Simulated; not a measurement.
# Sb: stress in a strained cell

Sb is deformed so: z strained by -2 % at fixed volume. What stress and forces result, by LAPW, PAW and all-electron datasets made for the crystal?

Program: an electronic-structure code. Level of theory: DFT PBE, scalar-relativistic. These are calculated values, not measurements.

**1. The system as given**

The structure is hexagonal, space group P6_3/mmc (No. 194). The conventional cell has a = 3.369 Å, b = 3.369 Å, c = 5.330 Å, α = 90.00°, β = 90.00°, γ = 120.00°. Sb (site symmetry -6m2) is surrounded by 12 Sb at 3.30 to 3.37 Å.

Structure file:

```xyz
2
Lattice="3.3690 0.0000 0.0000 -1.6845 2.9176 0.0000 0.0000 0.0000 5.3300" Properties=species:S:1:pos:R:3 pbc="T T T"
Sb    0.0000    1.9451    1.3325
Sb    1.6845    0.9725    3.9975
```

Atoms are numbered in the order of the input: Sb1, Sb2.

**2. After the deformation**

Space group P6_3/mmc before, P6_3/mmc after.

**3. LAPW, all electrons**

input.yaml reads:

```yaml
crystal:
  lattice:
    - [3.4032041041, 0.0, 0.0]
    - [-1.7016020521, 2.9472612084, 0.0]
    - [0.0, 0.0, 5.2234]
  atoms:
    - { symbol: Sb, position: [0.3333333333, 0.6666666667, 0.25] }
    - { symbol: Sb, position: [0.6666666667, 0.3333333333, 0.75] }
kpoints:
  mp_grid: { grid: [12, 12, 7] }
scf:
  occupations: { method: fermi_dirac, width: 0.05 }
hamiltonian:
  xc: pbe
  pseudopotentials: { kind: all_electron, lapw: { basis_error: 0.0005 } }
output:
  forces: true
  stress: true
  eigenvalues: true
```

Launch:

```
$ dft run input.yaml --threads 1 --pin off --max-ram 2048MiB --backend cpu --events-out ev --progress --plain --runs-dir out
```

What it wrote, shortened:

```text
LAPW: plane waves up to 6.920 Å⁻¹, error target 5.0e-4 eV per atom; small_component_spin mean_spin; Sb in spheres of 1.634 Å, 23 of its electrons in bands, Dirac shells []
[...]
Pseudopotentials: kind: all_electron
Pseudopotential: Sb, LAPW, valence charge 23, Koelling and Harmon's equation, gaussian nucleus
Functional definition: PBE
[...]
Crystal: 2 atoms, lattice volume = 52.391 Å³
Basis set: ecut = 182.47016740964133 eV, 299 PW (Γ), exchange–correlation at level 2
Bands: 28, of which v1, the nominal top of the filled ones, is band 23 counted from 1 (22 counted from 0)
Symmetry: 24 space group operations
Space group: P63/mmc (ITA 194), of the structure as read, at distance tolerance 3.7e-5 Å
k-points: 76 of 1008
[...]
SCF iter   1: F=—  HF=-352735.820126 eV  |F-HF|=—  |Δ(HF+E_count)|=         —  Δρ=4.61e-3  dr2=6.77e-3  ethr=1.46e-5  ⟨swp⟩=3.8  Hψ=15138  notcnv=0
[...]
SCF iter   7: F=-352735.806514 eV  HF=-352735.806514 eV  |F-HF|=1.23e-8  |Δ(HF+E_count)|=   3.17e-7  Δρ=7.85e-6  dr2=3.60e-8  ethr=1.24e-9  ⟨swp⟩=3.0  Hψ=6535  notcnv=0
[...]
SCF converged after 7 iterations
Free energy (F): -352735.806514 eV
[...]
E sigma→0 (E₀):  -352735.801777 eV
Entropy (-TS):   -0.009474 eV (-4.737 meV/atom)
Fermi energy:    15.144016 eV
[...]
--- Forces (eV/Å), atoms counted from 1 ---
  atom   1  Sb     0.00000000    -0.00000000     0.00000000
  atom   2  Sb     0.00000000     0.00000000     0.00000000
[...]
--- Stress (GPa, compression-positive) ---
        2.855969       0.000000       0.000000
        0.000000       2.855969       0.000000
        0.000000       0.000000       3.512574
  P = ⅓ Tr σ = 3.0748 GPa (30.748 kbar)
--- Band table (eV; the first three rows and the last of 76) ---
[...]
```

It took 10 s on 1 thread of Intel Xeon Platinum 8488C (Sapphire Rapids), shared host; peak memory 0.41 GiB.

Read from it: pressure 3.07 GPa; no gap.

**4. PAW with frozen cores**

Changes to input.yaml since step 3:

```diff
@@ -14,3 +14,3 @@
   xc: pbe
-  pseudopotentials: { kind: all_electron, lapw: { basis_error: 0.0005 } }
+  pseudopotentials: { kind: paw }
 output:
@@ -19 +19,6 @@
   eigenvalues: true
+  efg: { contact_densities: true }
+  write_density: true
+  write_potential: true
+  elf: true
+  volumetric_format: npy
```

Launch:

```
$ dft run input.yaml --threads 1 --pin off --max-ram 2048MiB --backend cpu --events-out ev --progress --plain --runs-dir out
```

What it wrote, shortened:

```text
Sb: output.efg is read without spin–orbit coupling, which moves field gradients at and beside such atoms by some per cent and up to a factor of two; PAW files take it under magnetization.noncollinear and magnetization.spin_orbit
[...]
Pseudopotentials: kind: paw
Pseudopotential: Sb, paw, valence charge 15, recommended cutoff 420 eV (normal)
[... 1 set-up line as earlier in the session ...]
[...]
Crystal: 2 atoms, lattice volume = 52.391 Å³
Basis set: ecut = 420 eV, 1037 PW (Γ), exchange–correlation on 48×48×72 points (8 copies of the dense FFT grid, shifted against one another)
Bands: 19, of which v1, the nominal top of the filled ones, is band 15 counted from 1 (14 counted from 0)
[... 2 set-up lines as earlier in the session ...]
k-points: 76 of 1008
[...]
  atom   1  Sb     0.00000000    -0.00000000     0.00000000
  atom   2  Sb    -0.00000000     0.00000000     0.00000000
[...]
--- Stress (GPa, compression-positive) ---
        2.850623       0.000000       0.000000
        0.000000       2.850623       0.000000
        0.000000       0.000000       3.509473
  P = ⅓ Tr σ = 3.0702 GPa (30.702 kbar)
--- PAW observables at the nuclei: V_zz in 10²¹ V/m², potentials from the cell's mean, atoms counted from 1 ---
  atom   1  Sb V_zz =    +2.123519   η = 0.0000   by run symmetry: allowed
            electrostatic potential = -8412.210529 V   contact ρ = 1350148.530140 e/Å³
  atom   2  Sb V_zz =    +2.123519   η = 0.0000   by run symmetry: allowed
            electrostatic potential = -8412.210529 V   contact ρ = 1350148.530140 e/Å³
--- Band table (eV; the first three rows and the last of 76) ---
  k-point 0: bands = ["-17.2059", "-17.2044", "-17.2002", "-17.2002", "-17.1907", "-17.1907", "-17.1850", "-17.1850", "-17.1275", "-17.1275", "-1.0287", "3.5212", "6.2631", "15.1264", "15.1264", "17.0529", "17.0529", "18.5731", "19.2666"]
[...]
```

Run time: 3.7 s. Hardware: 1 thread of Intel Xeon Platinum 8488C (Sapphire Rapids), shared host; peak memory 0.46 GiB.

Read from it: pressure 3.07 GPa; no gap; Vzz Sb1 2.12 (η = 0.00) (10²¹ V/m²).

Density in a lattice plane of the grid's cell (edges 3.40 and 5.22 Å, at 0.333 of the third edge), which holds Sb.

Values in e/Å³, 12 rows by 8 columns:
```
 0.18  0.12  0.13  0.23  0.48  0.86  0.75  0.38
 0.29  0.15  0.17  0.42  1.75  7.07  5.26  1.05
 0.35  0.17  0.20  0.56  3.71 18.95 13.70  1.92
 0.29  0.15  0.17  0.42  1.69  6.63  4.95  1.03
 0.18  0.12  0.13  0.23  0.48  0.83  0.73  0.38
 0.14  0.13  0.13  0.15  0.20  0.24  0.23  0.18
 0.18  0.22  0.21  0.17  0.14  0.12  0.13  0.15
 0.29  0.40  0.37  0.24  0.15  0.11  0.12  0.17
 0.35  0.53  0.48  0.29  0.16  0.11  0.12  0.19
 0.29  0.40  0.37  0.24  0.15  0.11  0.12  0.17
 0.18  0.22  0.21  0.17  0.14  0.12  0.13  0.15
 0.14  0.13  0.13  0.15  0.19  0.23  0.22  0.18
```
Columns run along the first of these edges and rows up along the second, over one cell in 8 and 12 even steps from the bottom left corner. Atoms in the plane (fractional): Sb at (0.67, 0.75).

ELF in the same plane.

Ten even steps from '0' (0.00) to '9' (0.44):
```
7544568999888999
9755689987767889
9866799864213588
9976898730000268
9977998720000158
9977898730000268
9866799864223578
9755689987777889
7544568998888999
6665667789999887
7888877666666666
9999998754444568
9999999864334579
9988999975334689
9888899975334689
9988999975334689
9999999864334579
9999998754444568
7888877666666666
6555566789999987
```
Columns run along the first of these edges and rows up along the second, over one cell in 16 and 20 even steps from the bottom left corner. Atoms in the plane (fractional): Sb at (0.67, 0.75).

Both are smooth fields of the valence electrons: close to the nuclei they are not physical.

Outside the cores ELF peaks at 0.46 beside Sb, off the lines to its neighbours, 1.3 Å from Sb.

**5. All-electron PAW on datasets made for the crystal**

Changes to input.yaml since step 4:

```diff
@@ -14,3 +14,3 @@
   xc: pbe
-  pseudopotentials: { kind: paw }
+  pseudopotentials: { kind: all_electron, datasets: crystal }
 output:
@@ -20,5 +20 @@
   efg: { contact_densities: true }
-  write_density: true
-  write_potential: true
-  elf: true
-  volumetric_format: npy
```

Launch:

```
$ dft run input.yaml --threads 1 --pin off --max-ram 2048MiB --backend cpu --events-out ev --progress --plain --runs-dir out
```

What it wrote, shortened:

```text
[...]
Sb: output.efg is read without spin–orbit coupling, which moves field gradients at and beside such atoms by some per cent and up to a factor of two; PAW files take it under magnetization.noncollinear and magnetization.spin_orbit
[...]
[... 1 set-up line as earlier in the session ...]
Pseudopotential: Sb, paw, valence charge 15, recommended cutoff 160 eV (normal), Koelling and Harmon's equation, gaussian nucleus
[... 1 set-up line as earlier in the session ...]
[...]
Crystal: 2 atoms, lattice volume = 52.391 Å³
Basis set: ecut = 160 eV, 251 PW (Γ), exchange–correlation on 30×30×48 points (8 copies of the dense FFT grid, shifted against one another)
Bands: 9, of which v1, the nominal top of the filled ones, is band 5 counted from 1 (4 counted from 0)
[... 2 set-up lines as earlier in the session ...]
k-points: 76 of 1008
[...]
        0.000000       2.854781       0.000000
        0.000000       0.000000       3.513698
  P = ⅓ Tr σ = 3.0744 GPa (30.744 kbar)
  It holds what live shells' own plane waves past their cutoff add
--- PAW observables at the nuclei: V_zz in 10²¹ V/m², potentials from the cell's mean, atoms counted from 1 ---
  atom   1  Sb V_zz =    +2.067797   η = 0.0000   by run symmetry: allowed
            electrostatic potential = -8412.173539 V   contact ρ = 1350033.519541 e/Å³
  atom   2  Sb V_zz =    +2.067797   η = 0.0000   by run symmetry: allowed
            electrostatic potential = -8412.173539 V   contact ρ = 1350033.519541 e/Å³
--- Band table (eV; the first three rows and the last of 76) ---
  k-point 0: bands = ["2.0093", "6.5578", "9.2982", "18.1612", "18.1612", "20.0875", "20.0875", "21.6066", "22.3126"]
[...]
  guard bands above this table: 0 of the run's 9 bands, where the rule asks 2: the bands that hold charge and the lowest empty level above them stay in the table. A level can be missing at the table's top as with no guard band: raise scf.n_extra_bands
```

It took 4 s on 1 thread of Intel Xeon Platinum 8488C (Sapphire Rapids), shared host; peak memory 0.45 GiB.

Read from it: pressure 3.07 GPa; no gap; Vzz Sb1 2.07 (η = 0.00) (10²¹ V/m²).

**6. Stress and forces compared**

Stress (GPa, compression positive):

```tsv
method	xx	yy	zz	yz	xz	xy
LAPW	2.86	2.86	3.51	0.00	0.00	0.00
PAW	2.85	2.85	3.51	0.00	0.00	0.00
crystal datasets	2.85	2.85	3.51	0.00	0.00	0.00
```

| method | pressure (GPa) | Vzz Sb1 (10²¹ V/m²) | SCF cycles, by the record's count | time |
| --- | --- | --- | --- | --- |
| LAPW | 3.07 | – | 7 | 10 s |
| PAW | 3.07 | 2.12 | 6 | 3.7 s |
| crystal datasets | 3.07 | 2.07 | 6 | 4 s |

**7. Outcome**

| quantity | value |
| --- | --- |
| pressure | LAPW 3.07, PAW 3.07, crystal datasets 3.07 GPa |
| largest shear or deviatoric stress (LAPW) | 0.44 GPa |

The largest part of the stress beyond the pressure is 0.44 GPa in size, in the zz component; the atoms are carried along and not relaxed. No run of the undeformed cell stands beside it, so pressure and stress hold what the given cell had before the change, as far as its symmetry allows. PAW: stress within 0.01 GPa of LAPW. Crystal datasets: stress within 0.01 GPa of LAPW. Spin-orbit coupling is left out, though the cell holds Sb; in elements this heavy it can shift bands and gaps by tenths of an eV.
